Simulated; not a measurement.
## VOs under changes of volume

One of the cells (14.080 Å³/atom); the others are scaled copies at fixed shape and fractional positions:

```
Os V
1.0
     2.76341    0.00000    0.00000
    -1.38171    2.39318    0.00000
     0.00000    0.00000    4.25802
Os V
1 1
Direct
  0.00000 0.00000 0.50000
  0.66667 0.33333 0.00000
```

The cell comes from a database or a generator and needn't be the stable form of this composition.

- Program: an electronic-structure code
- Functional: PBE
- Potentials or basis: built-in PAW
- Cutoff: 420 eV (not typed: the program's choice for these potentials)
- k mesh: 11 × 11 × 6
- Occupations: fermi-dirac, width 0.05 eV
- Spin: collinear spin, ferromagnetic start
- Starting moments: [1.0, 2.0] μB

| volume (Å³/atom) | energy over the lowest point (meV/atom) | pressure (GPa) | moment (μB per cell) |
| --- | --- | --- | --- |
| 13.235 | 42.67 | 17.8 | 0.46 |
| 13.517 | ? | ? | ? |
| 13.798 | 3.44 | 4.7 | 0.62 |
| 14.080 | 0.00 | -0.9 | 0.69 |
| 14.362 | 5.89 | -5.9 | 0.75 |
| 14.643 | 20.12 | -10.3 | 0.80 |
| 14.925 | 41.81 | -14.3 | 0.86 |

**Question.** What does the run at 13.517 Å³/atom give?

**Answer.** Energy over the lowest point 17.27 meV/atom; pressure 10.9 GPa; moment 0.55 μB per cell.

Worked out: A Birch-Murnaghan fit of order 3 (a polynomial in V^(-2/3)) to the other rows has its minimum at 14.04 Å³/atom with B0 = V·E''(V) = 268 GPa and B' = 4.5 at fixed shape and positions, which overstates the stiffness. It gives 17.22 meV/atom at 13.517 Å³/atom, against the run's 17.27, and -dE/dV = 11.0 GPa, against 10.9. A parabola through the other rows of the moment, of slope 0.279 μB per Å³/atom there, gives 0.54 μB, against the run's 0.55.

Energies are extrapolated to zero smearing.

Timing: 7 timed runs behind this (PBE single point; inputs of 2 atoms) took 2.5 to 3.2 s of wall time each (median 3.2 s), on 2 threads of Intel Xeon 6975P-C (Granite Rapids). Launch command: `dft run input.yaml --threads 2 --pin off --max-ram 5120MiB --backend cpu --events-out ev --progress --plain --runs-dir out`. The hosts were shared, and the program was a development build.
